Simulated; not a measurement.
**Mg4C3: a trial structure relaxed**

Where does this trial cell of Mg4C3 go when cell and atoms are let free?

Method: DFT PBE, scalar-relativistic, plane waves, PAW.

**1. The system as given**

The structure is hexagonal, space group P6/mmm (No. 191). The conventional cell has a = 5.043 Å, b = 5.043 Å, c = 5.118 Å, α = 90.00°, β = 90.00°, γ = 120.00°. Mg (site symmetry 6mm) is surrounded by 2 Mg at 2.46 to 2.66 Å and 6 C at 2.85 Å. Around Mg (site symmetry -6m2) lie 9 Mg at 2.91 to 3.16 Å and 6 C at 2.94 Å. C (site symmetry mmm) has 4 C at 2.52 Å and 8 Mg at 2.85 to 2.94 Å as nearest neighbours.

As a file:

```cif
data_structure
_symmetry_space_group_name_H-M 'P 1'
_symmetry_Int_Tables_number 1
_cell_length_a 5.0432
_cell_length_b 5.0432
_cell_length_c 5.1176
_cell_angle_alpha 90.000
_cell_angle_beta 90.000
_cell_angle_gamma 120.000
_cell_volume 112.72
loop_
_atom_site_label
_atom_site_type_symbol
_atom_site_fract_x
_atom_site_fract_y
_atom_site_fract_z
_atom_site_occupancy
Mg1 Mg 0.00000 0.00000 0.25968 1
Mg2 Mg 0.00000 0.00000 0.74032 1
Mg3 Mg 0.33333 0.66667 0.50000 1
Mg4 Mg 0.66667 0.33333 0.50000 1
C1 C 0.50000 0.00000 0.00000 1
C2 C 0.00000 0.50000 0.00000 1
C3 C 0.50000 0.50000 0.00000 1
```

The cell is invented: species swapped into a database cell of Hf4Al3 (P6/mmm, No. 191), with Mg on the Hf sites and C on the Al sites. The dimensions are guesses.

**2. The guess as it stands, on a coarse mesh**

Input file input.yaml:

```yaml
crystal:
  lattice:
    - [5.04323144, 0.0, 0.0]
    - [-2.52161572, 4.36756655, 0.0]
    - [0.0, 0.0, 5.11764992]
  atoms:
    - { symbol: Mg, position: [0.0, 0.0, 0.25968343] }
    - { symbol: Mg, position: [0.0, 0.0, 0.74031657] }
    - { symbol: Mg, position: [0.33333333, 0.66666667, 0.5] }
    - { symbol: Mg, position: [0.66666667, 0.33333333, 0.5] }
    - { symbol: C, position: [0.5, 0.0, 0.0] }
    - { symbol: C, position: [0.0, 0.5, 0.0] }
    - { symbol: C, position: [0.5, 0.5, 0.0] }
basis:
  ecutwfc: 420
kpoints:
  mp_grid: { grid: [6, 6, 4] }
hamiltonian:
  xc: pbe
scf:
  occupations: { method: gaussian, width: 0.1 }
  lower_state_search: "off"
output:
  forces: true
  stress: true
  eigenvalues: true
```

On the command line:

```console
$ dft run input.yaml --threads 1 --pin off --max-ram 2048MiB --backend cpu --events-out ev --progress --plain --runs-dir out
```

Output, shortened:

```text
[...]
SCF converged after 7 iterations
Free energy (F): -8435.449415 eV
[...]
E sigma→0 (E₀):  -8435.433699 eV
Entropy (-TS):   -0.031433 eV (-4.490 meV/atom)
Fermi energy:    6.069066 eV
[...]
--- Forces (eV/Å), atoms counted from 1 ---
  atom   1  Mg     0.00000000     0.00000000    -1.93575230
  atom   2  Mg     0.00000000     0.00000000     1.93575230
  atom   3  Mg    -0.00000000    -0.00000000     0.00000000
  atom   4  Mg     0.00000000     0.00000000     0.00000000
  atom   5  C     -0.00000000     0.00000000     0.00000000
  atom   6  C     -0.00000000     0.00000000     0.00000000
  atom   7  C      0.00000000     0.00000000     0.00000000
[...]
--- Stress (GPa, compression-positive) ---
      -11.948391       0.000000       0.000000
        0.000000     -11.948391       0.000000
        0.000000       0.000000      -6.414564
  P = ⅓ Tr σ = -10.1038 GPa (-101.038 kbar)
--- Band table (eV; the first three rows and the last of 21) ---
[...]
```

Wall time 2.2 s (1 thread of Intel Xeon 6975P-C (Granite Rapids), shared host); peak memory 0.4 GiB.

Read-out: pressure -10.1 GPa, largest force 1.94 eV/Å, gap on this mesh none (metal). A guess like this is first relaxed loosely on the coarse mesh.

**3. Rough relaxation on the coarse mesh**

Edit input.yaml of step 2 so:

```diff
@@ -26 +26,6 @@
   eigenvalues: true
+relax:
+  adjacent_minimum: "off"
+  f_tol: 0.04
+  max_steps: 70
+  cell: { stress_tol: 0.4 }
```

On the command line:

```console
$ dft run input.yaml --threads 1 --pin off --max-ram 2048MiB --backend cpu --events-out ev --progress --plain --runs-dir out
```

Output:

```text
Warning: RAYON_NUM_THREADS=1 ignored (pool sized by the plan → 1); use --threads N
Engine: dft, x86_64-unknown-linux-gnu
Pseudopotentials: kind: paw
Pseudopotential: Mg, paw, valence charge 10, recommended cutoff 420 eV (normal), Mg.paw
Pseudopotential: C, paw, valence charge 4, recommended cutoff 420 eV (normal), C.paw
Functional definition: PBE
  parameter kappa = 0.804
  parameter beta = 0.06672455060314922
  exchange = pbe_x(kappa = kappa, mu = beta*pi^2/3)
  correlation = pbe_c(beta = beta)
Crystal: 7 atoms, lattice volume = 112.725 Å³
Basis set: ecut = 420 eV, 2195 PW (Γ), exchange–correlation on 72×72×72 points (8 copies of the dense FFT grid, shifted against one another)
Bands: 33, of which v1, the nominal top of the filled ones, is band 26 counted from 1 (25 counted from 0)
Symmetry: 24 space group operations
Space group: P6/mmm (ITA 191), of the structure as read, at distance tolerance 4.8e-5 Å
k-points: 21 of 144
Non-local potential: Mg, projectors of the file, l = 0: 3, l = 1: 2, l = 2: 1
Non-local potential: C, projectors of the file, l = 0: 2, l = 1: 2, l = 2: 1
PAW form: soft (Blöchl's): semilocal exchange-correlation on the pseudo side does not see the compensation charge
PAW one-centre angular grid: Mg, 110 points (default); XC on 64 Gauss nodes
PAW one-centre angular grid: C, 110 points (default); XC on 64 Gauss nodes
Initial density: superposition of atomic densities (neutral atoms: chi_scale 0, normalization atom), corrected by the library's trained network
Initial wavefunctions: pseudopotential atomic-orbital guess
Functional: x = pbe(κ = 0.804, μ = 0.2195149727645171), c = pbe(β = 0.06672455060314922)
SCF iter   1: F=—  HF=-8435.458465 eV  |F-HF|=—  |Δ(HF+E_count)|=         —  Δρ=5.58e-3  dr2=3.76e-2  ethr=1.77e-3  ⟨swp⟩=6.0  Hψ=2990  notcnv=0
preconditioner: auto → Kerker (q_TF=auto, 2.398 Å⁻¹)  [metal: Δε(μ)=0.033 eV  Ē_g=6.580 eV  σ=0.100 eV  W_gap=0.19  n_scr=20 (ndim 8)  ℏωp=15.6 eV  f_vac=0.000  D(μ)=5.81/eV (n_scr^D=58)]
SCF iter   2: F=—  HF=-8435.453038 eV  |F-HF|=—  |Δ(HF+E_count)|=   5.43e-3  Δρ=2.92e-3  dr2=1.46e-2  ethr=7.23e-5  ⟨swp⟩=1.0  Hψ=861  notcnv=0
SCF iter   3: F=—  HF=-8435.449632 eV  |F-HF|=—  |Δ(HF+E_count)|=   3.41e-3  Δρ=6.48e-4  dr2=7.30e-4  ethr=2.81e-5  ⟨swp⟩=2.0  Hψ=774  notcnv=0
SCF iter   4: F=—  HF=-8435.449419 eV  |F-HF|=—  |Δ(HF+E_count)|=   2.13e-4  Δρ=1.16e-4  dr2=2.57e-5  ethr=1.40e-6  ⟨swp⟩=2.0  Hψ=806  notcnv=0
SCF iter   5: F=—  HF=-8435.449416 eV  |F-HF|=—  |Δ(HF+E_count)|=   2.59e-6  Δρ=4.74e-5  dr2=3.35e-6  ethr=4.94e-8  ⟨swp⟩=2.0  Hψ=1158  notcnv=0  defer=1
SCF iter   6: F=—  HF=-8435.449416 eV  |F-HF|=—  |Δ(HF+E_count)|=   8.10e-7  Δρ=1.35e-5  dr2=3.72e-7  ethr=6.43e-9  ⟨swp⟩=2.0  Hψ=1002  notcnv=0  defer=1
SCF iter   7: F=-8435.449415 eV  HF=-8435.449415 eV  |F-HF|=3.26e-9  |Δ(HF+E_count)|=   1.00e-7  Δρ=3.80e-6  dr2=1.73e-8  ethr=1.92e-10  ⟨swp⟩=7.9  Hψ=2594  notcnv=0
SCF 1 converged in 7 iterations: F = -8435.449415 eV  dr2 = 1.73e-8
relax step   1: F+E_penalty+E_count = -8435.44941548 eV  Δ(F+E_penalty+E_count) = +0.000e0 eV  max|allowed force component| = 1.936e0 eV/Å  Δτ_max = 0.0000 Å  P = -10.104 GPa  Ω = 112.725 Å³  (7 SCF iters, dr2 threshold 1.00e-7 eV, accepted)
Crystal: 7 atoms, lattice volume = 99.138 Å³
Basis set: ecut = 420 eV, 1925 PW (Γ), exchange–correlation on 72×72×72 points (8 copies of the dense FFT grid, shifted against one another)
Initial density: handed on by an earlier stage of this run
Initial wavefunctions: those handed on with the density
iter 1 solved again at ethr=6.63e-5 eV; its pass at ethr=3.10e-3 eV (dr2=3.45e-2 eV) is discarded
SCF iter   1: F=—  HF=-8436.445183 eV  |F-HF|=—  |Δ(HF+E_count)|=         —  Δρ=6.37e-3  dr2=3.45e-2  ethr=6.63e-5  ⟨swp⟩=1.1  Hψ=3371  notcnv=0
preconditioner: auto → Kerker (q_TF=auto, 2.450 Å⁻¹)  [metal: Δε(μ)=0.043 eV  Ē_g=7.211 eV  σ=0.100 eV  W_gap=0.24  n_scr=20 (ndim 8)  ℏωp=16.7 eV  f_vac=0.000  D(μ)=4.60/eV (n_scr^D=28)]
SCF iter   2: F=—  HF=-8436.438127 eV  |F-HF|=—  |Δ(HF+E_count)|=   7.06e-3  Δρ=3.78e-3  dr2=1.31e-2  ethr=6.63e-5  ⟨swp⟩=1.0  Hψ=693  notcnv=0
SCF iter   3: F=—  HF=-8436.435062 eV  |F-HF|=—  |Δ(HF+E_count)|=   3.06e-3  Δρ=5.66e-4  dr2=3.39e-4  ethr=2.52e-5  ⟨swp⟩=2.0  Hψ=867  notcnv=0
SCF iter   4: F=—  HF=-8436.435071 eV  |F-HF|=—  |Δ(HF+E_count)|=   8.91e-6  Δρ=2.03e-4  dr2=3.84e-5  ethr=6.53e-7  ⟨swp⟩=2.7  Hψ=1167  notcnv=0
SCF iter   5: F=—  HF=-8436.435072 eV  |F-HF|=—  |Δ(HF+E_count)|=   5.15e-7  Δρ=3.05e-5  dr2=1.38e-6  ethr=7.39e-8  ⟨swp⟩=3.0  Hψ=1271  notcnv=0
SCF iter   6: F=-8436.435072 eV  HF=-8436.435072 eV  |F-HF|=5.63e-8  |Δ(HF+E_count)|=   8.03e-8  Δρ=8.08e-6  dr2=1.11e-7  ethr=1.35e-9  ⟨swp⟩=5.5  Hψ=2860  notcnv=0
SCF 2 converged in 6 iterations: F = -8436.435072 eV  dr2 = 1.11e-7
relax step   2: F+E_penalty+E_count = -8436.43507169 eV  Δ(F+E_penalty+E_count) = -9.857e-1 eV  max|allowed force component| = 4.276e-1 eV/Å  Δτ_max = 0.0876 Å  P = -6.157 GPa  Ω = 99.138 Å³  energy of the carried Pulay correction = +9.996e-3 eV  (6 SCF iters, dr2 threshold 7.00e-7 eV, accepted)
Crystal: 7 atoms, lattice volume = 88.236 Å³
Basis set: ecut = 420 eV, 1715 PW (Γ), exchange–correlation on 72×72×72 points (8 copies of the dense FFT grid, shifted against one another)
iter 1 solved again at ethr=3.86e-4 eV; its pass at ethr=3.10e-3 eV (dr2=2.01e-1 eV) is discarded
SCF iter   1: F=—  HF=-8436.752312 eV  |F-HF|=—  |Δ(HF+E_count)|=         —  Δρ=7.95e-3  dr2=1.99e-1  ethr=3.86e-4  ⟨swp⟩=1.0  Hψ=3332  notcnv=0
preconditioner: auto → Kerker (q_TF=auto, 2.498 Å⁻¹)  [metal: Δε(μ)=0.028 eV  Ē_g=7.863 eV  σ=0.100 eV  W_gap=0.15  n_scr=20 (ndim 8)  ℏωp=17.7 eV  f_vac=0.000  D(μ)=4.50/eV (n_scr^D=40)]
SCF iter   2: F=—  HF=-8436.725854 eV  |F-HF|=—  |Δ(HF+E_count)|=   2.65e-2  Δρ=4.32e-3  dr2=5.45e-2  ethr=3.83e-4  ⟨swp⟩=1.1  Hψ=695  notcnv=0
SCF iter   3: F=—  HF=-8436.715641 eV  |F-HF|=—  |Δ(HF+E_count)|=   1.02e-2  Δρ=1.11e-3  dr2=1.53e-3  ethr=1.05e-4  ⟨swp⟩=1.2  Hψ=699  notcnv=0
SCF iter   4: F=—  HF=-8436.715236 eV  |F-HF|=—  |Δ(HF+E_count)|=   4.05e-4  Δρ=2.41e-4  dr2=5.76e-5  ethr=2.94e-6  ⟨swp⟩=2.0  Hψ=857  notcnv=0
SCF iter   5: F=—  HF=-8436.715234 eV  |F-HF|=—  |Δ(HF+E_count)|=   2.16e-6  Δρ=7.95e-5  dr2=6.67e-6  ethr=1.11e-7  ⟨swp⟩=2.1  Hψ=1180  notcnv=0
SCF iter   6: F=-8436.715232 eV  HF=-8436.715232 eV  |F-HF|=3.82e-7  |Δ(HF+E_count)|=   1.38e-6  Δρ=1.80e-5  dr2=5.33e-7  ethr=1.35e-9  ⟨swp⟩=4.2  Hψ=3297  notcnv=0
SCF 3 converged in 6 iterations: F = -8436.715232 eV  dr2 = 5.33e-7
relax step   3: F+E_penalty+E_count = -8436.71523205 eV  Δ(F+E_penalty+E_count) = -2.802e-1 eV  max|allowed force component| = 3.938e-1 eV/Å  Δτ_max = 0.0153 Å  P = +1.263 GPa  Ω = 88.236 Å³  energy of the carried Pulay correction = +1.900e-2 eV  (6 SCF iters, dr2 threshold 7.00e-7 eV, accepted)
[... 12 lines left out ...]
relax step   4: F+E_penalty+E_count = -8436.73573888 eV  Δ(F+E_penalty+E_count) = -2.051e-2 eV  max|allowed force component| = 3.211e-1 eV/Å  Δτ_max = 0.0325 Å  P = -0.004 GPa  Ω = 89.924 Å³  energy of the carried Pulay correction = +1.754e-2 eV  (6 SCF iters, dr2 threshold 7.00e-7 eV, accepted)
[... 12 lines left out ...]
relax step   5: F+E_penalty+E_count = -8436.74494548 eV  Δ(F+E_penalty+E_count) = -9.207e-3 eV  max|allowed force component| = 1.789e-1 eV/Å  Δτ_max = 0.0053 Å  P = +0.008 GPa  Ω = 90.099 Å³  energy of the carried Pulay correction = +1.739e-2 eV  (6 SCF iters, dr2 threshold 7.00e-7 eV, accepted)
[... 11 lines left out ...]
relax step   6: F+E_penalty+E_count = -8436.74682387 eV  Δ(F+E_penalty+E_count) = -1.878e-3 eV  max|allowed force component| = 4.657e-2 eV/Å  Δτ_max = 0.0054 Å  P = +0.106 GPa  Ω = 90.476 Å³  energy of the carried Pulay correction = +1.707e-2 eV  (6 SCF iters, dr2 threshold 7.00e-7 eV, accepted)
[... 12 lines left out ...]
relax step   7: F+E_penalty+E_count = -8436.74969689 eV  Δ(F+E_penalty+E_count) = -2.873e-3 eV  max|allowed force component| = 3.510e-3 eV/Å  Δτ_max = 0.0017 Å  P = +0.011 GPa  Ω = 90.287 Å³  energy of the carried Pulay correction = +1.723e-2 eV  (6 SCF iters, dr2 threshold 7.00e-7 eV, accepted)
Basis set: ecut = 420 eV, 1811 PW (Γ), exchange–correlation on 64×64×72 points (8 copies of the dense FFT grid, shifted against one another)
Initial wavefunctions: pseudopotential atomic-orbital guess (no wavefunctions were taken with the density)
iter 1 solved again at ethr=6.33e-8 eV; its pass at ethr=3.10e-3 eV (dr2=3.29e-5 eV) is discarded
SCF iter   1: F=—  HF=-8436.742735 eV  |F-HF|=—  |Δ(HF+E_count)|=         —  Δρ=3.01e-4  dr2=1.52e-5  ethr=6.33e-8  ⟨swp⟩=2.8  Hψ=4364  notcnv=0
preconditioner: auto → Kerker (q_TF=auto, 2.489 Å⁻¹)  [metal: Δε(μ)=0.087 eV  Ē_g=7.825 eV  σ=0.100 eV  W_gap=0.45  n_scr=22 (ndim 8)  ℏωp=17.5 eV  f_vac=0.000  D(μ)=3.18/eV (n_scr^D=22)]
SCF iter   2: F=—  HF=-8436.742754 eV  |F-HF|=—  |Δ(HF+E_count)|=   1.89e-5  Δρ=1.59e-4  dr2=3.16e-6  ethr=2.93e-8  ⟨swp⟩=2.0  Hψ=877  notcnv=0
SCF iter   3: F=—  HF=-8436.742770 eV  |F-HF|=—  |Δ(HF+E_count)|=   1.61e-5  Δρ=1.89e-5  dr2=1.05e-7  ethr=6.07e-9  ⟨swp⟩=2.0  Hψ=905  notcnv=0
iter 4 did not close the SCF: its close was put off for the readings that it lacked (scf_convergence_deferred on its scf_iter line)
SCF iter   4: F=-8436.742770 eV  HF=-8436.742770 eV  |F-HF|=3.18e-9  |Δ(HF+E_count)|=   1.55e-7  Δρ=2.12e-6  dr2=3.18e-9  ethr=2.03e-10  ⟨swp⟩=2.0  Hψ=899  notcnv=0
iter 5 did not close the SCF: its close was put off for the readings that it lacked (scf_convergence_deferred on its scf_iter line)
SCF iter   5: F=-8436.742770 eV  HF=-8436.742770 eV  |F-HF|=2.36e-11  |Δ(HF+E_count)|=  8.69e-10  Δρ=3.99e-7  dr2=1.16e-10  ethr=6.11e-12  ⟨swp⟩=2.0  Hψ=1230  notcnv=0
SCF iter   6: F=-8436.742770 eV  HF=-8436.742770 eV  |F-HF|=5.46e-12  |Δ(HF+E_count)|=  5.46e-12  Δρ=8.04e-8  dr2=8.63e-12  ethr=1.00e-12  ⟨swp⟩=2.0  Hψ=1562  notcnv=0
SCF 8 converged in 6 iterations: F = -8436.742770 eV  dr2 = 8.63e-12
relax step   8: F+E_penalty+E_count = -8436.74276999 eV  Δ(F+E_penalty+E_count) = +6.927e-3 eV  max|allowed force component| = 2.970e-3 eV/Å  Δτ_max = 0.0000 Å  P = -0.083 GPa  Ω = 90.287 Å³  stress off target by 2.24e-1 GPa  SCF on the basis re-selected at this cell (its energy is not comparable with the rows above)  (6 SCF iters)
basis re-selected at this cell: Δ(F+E_penalty+E_count) = +6.927e-3 eV, ΔP = -0.094 GPa vs the last step (what re-selecting the basis moved, of the pressure what is left beyond the Pulay correction that the steps carried, after the strain that the cell walked since its last selection, with what the two solves' SCF thresholds leave and, on support functions, any second-order correction that the steps lacked; it is no measure of the basis error at this ecutwfc). The dense FFT grid was sized anew with the basis: this SCF ran on 32×32×36 points, the steps before it on 36×36×36, so part of this shift can come from that change (see relax.cell in the input reference). This SCF's stress stands 2.24e-1 GPa from its target on what of the cell is left free (relax.cell.stress_tol is 4.00e-1 GPa) and its largest allowed force component is 2.97e-3 eV/Å (relax.f_tol is 4.00e-2 eV/Å): within both
SCF converged after 6 iterations
Free energy (F): -8436.742770 eV
Harris-Foulkes:  -8436.742770 eV  (|F-HF|=5.46e-12)
Internal energy: -8436.726860 eV  (E = F + TS)
E sigma→0 (E₀):  -8436.734815 eV
Entropy (-TS):   -0.015910 eV (-2.273 meV/atom)
Fermi energy:    8.467003 eV
--- Per-component energies (eV) ---
  E_band       = -1289.238284
  E_kinetic    = 539.854333
  E_local      = -6195.340292  (includes V_loc(G=0)·N_el)
  E_nonlocal   = 465.236441
  E_hartree    = 2172.075329
  E_xc         = -255.108052
  E_vxc        = -321.689818  (∫ρ·V_xc dr)
  E_paw        = -1460.314251  (= ΣΔE_a)
  E_vpaw       = -121.449698  (= ΣTr[D̂ρ^β])
  E_aug_tail   = 0.000001  (compensation charges beyond the density's cutoff)
  E_ewald      = -3703.130369
  E_smearing   = -0.015910  (= −TS)
  E_closure    = 0.000000  (closes the sum)
  Σ components = -8436.742770   (vs F -8436.742770, Δ=0.00e0)
--- Forces (eV/Å), atoms counted from 1 ---
  atom   1  Mg     0.00000000     0.00000000    -0.00296961
  atom   2  Mg     0.00000000     0.00000000     0.00296961
  atom   3  Mg     0.00000000     0.00000000     0.00000000
  atom   4  Mg     0.00000000    -0.00000000     0.00000000
  atom   5  C     -0.00000000     0.00000000     0.00000000
  atom   6  C     -0.00000000    -0.00000000     0.00000000
  atom   7  C     -0.00000000    -0.00000000     0.00000000
  max |Σ_I F_I| component: 2.80e-17 eV/Å
--- Stress (GPa, compression-positive) ---
       -0.223567       0.000000       0.000000
        0.000000      -0.223567       0.000000
        0.000000       0.000000       0.196981
  P = ⅓ Tr σ = -0.0834 GPa (-0.834 kbar)
--- Band table (eV; the first three rows and the last of 21) ---
  k-point 0: bands = ["-67.4450", "-67.4208", "-67.2877", "-67.2654", "-34.3534", "-34.1678", "-34.1678", "-34.1617", "-34.1426", "-34.1426", "-34.0947", "-34.0947", "-34.0143", "-33.9989", "-33.9989", "-33.9924", "-4.9031", "1.3581", "1.3581", "3.0935", "3.1070", "3.3794", "4.3023", "4.3023", "8.5436", "8.5436", "9.9651", "10.9823", "10.9823", "11.4487", "11.4487", "12.6654", "13.8868"]
  k-point 1: bands = ["-67.4429", "-67.4230", "-67.2877", "-67.2654", "-34.3330", "-34.1823", "-34.1647", "-34.1647", "-34.1459", "-34.1459", "-34.0947", "-34.0947", "-34.0145", "-33.9987", "-33.9987", "-33.9924", "-4.8349", "1.3819", "1.3819", "1.5642", "3.1304", "4.3477", "4.3477", "5.5332", "8.0913", "8.0913", "10.1210", "10.4278", "10.4278", "12.1290", "12.3776", "12.3776", "12.6685"]
  k-point 2: bands = ["-67.4402", "-67.4257", "-67.2877", "-67.2654", "-34.3042", "-34.2113", "-34.1596", "-34.1596", "-34.1510", "-34.1510", "-34.0947", "-34.0947", "-34.0146", "-33.9986", "-33.9986", "-33.9924", "-4.7624", "0.9378", "1.4063", "1.4063", "3.1539", "4.3950", "4.3950", "7.2963", "7.7569", "7.7569", "9.7069", "10.0117", "10.0117", "11.1743", "12.6714", "13.3805", "13.3805"]
  k-point 20: bands = ["-67.4401", "-67.4256", "-67.2766", "-67.2766", "-34.3040", "-34.2154", "-34.1612", "-34.1612", "-34.1520", "-34.1520", "-34.1024", "-34.0447", "-34.0447", "-34.0023", "-34.0023", "-33.9902", "-2.7346", "-2.7346", "-0.4112", "3.7853", "3.7853", "4.3042", "6.1142", "6.4201", "6.4201", "9.3259", "9.9522", "9.9522", "10.9752", "10.9752", "12.3207", "13.1288", "13.1288"]
--- Relaxed structure (7 steps of the walk, 7 accepted, 1 SCFs on fresh bases) ---
  F+E_penalty+E_count = -8436.74276999 eV   max|allowed force component| = 2.970e-3 eV/Å   (the final SCF, on the basis selected at the relaxed cell)
  cell:  # Å, volume = 90.2871 Å³
    - [4.516654618103397, 1.1393855748355191e-33, 0.0]
    - [-2.2583273090516984, 3.911537639397843, 0.0]
    - [0.0, 0.0, 5.110475125202169]
  atoms:
    - { symbol: Mg, position: [7.48742940062031e-35, -1.0302232198951243e-34, 0.2356587822360869] }
    - { symbol: Mg, position: [4.4035246239944897e-35, -8.832359579483039e-35, 0.7643412177639132] }
    - { symbol: Mg, position: [0.3333333333333333, 0.6666666666666666, 0.5] }
    - { symbol: Mg, position: [0.6666666666666666, 0.3333333333333333, 0.5] }
    - { symbol: C, position: [0.5, -1.1312769624835633e-34, 4.842410936644494e-20] }
    - { symbol: C, position: [0.0, 0.5, 4.842410936644494e-20] }
    - { symbol: C, position: [0.5, 0.5, 4.842410936644494e-20] }
```

Wall time 20 s (1 thread of Intel Xeon 6975P-C (Granite Rapids), shared host); peak memory 0.43 GiB.

Relaxation path:

| step | E - E(step 1) (eV/cell) | largest force component (eV/Å) | pressure (GPa) | volume (Å³) |
| --- | --- | --- | --- | --- |
| 1 | 0.0000 | 1.9358 | -10.10 | 112.72 |
| 2 | -0.9857 | 0.4276 | -6.16 | 99.14 |
| 3 | -1.2658 | 0.3938 | 1.26 | 88.24 |
| 4 | -1.2863 | 0.3211 | 0.00 | 89.92 |
| 5 | -1.2955 | 0.1789 | 0.01 | 90.10 |
| 6 | -1.2974 | 0.0466 | 0.11 | 90.48 |
| 7 | -1.3003 | 0.0035 | 0.01 | 90.29 |
| 8 | -1.2934 | 0.0030 | -0.08 | 90.29 |

Step 1 is the start. Step 8 repeats the geometry before it on a plane-wave basis chosen anew for that cell, so its energy need not be comparable with the rows above.

|  | before | after | change |
| --- | --- | --- | --- |
| a (Å) | 5.043 | 4.517 | -10.4 % |
| b (Å) | 5.043 | 4.517 | -10.4 % |
| c (Å) | 5.118 | 5.110 | -0.1 % |
| volume (Å³/atom) | 16.10 | 12.90 | -19.9 % |
| shortest distance (Å) | 2.460 | 2.258 | -8.2 % |
| space group (0.01 Å) | P6/mmm | P6/mmm | same |

Forces and stress were held to the start's 24 operations: a distortion of lower symmetry was not tested.

(Continued in part 2 of 2.)
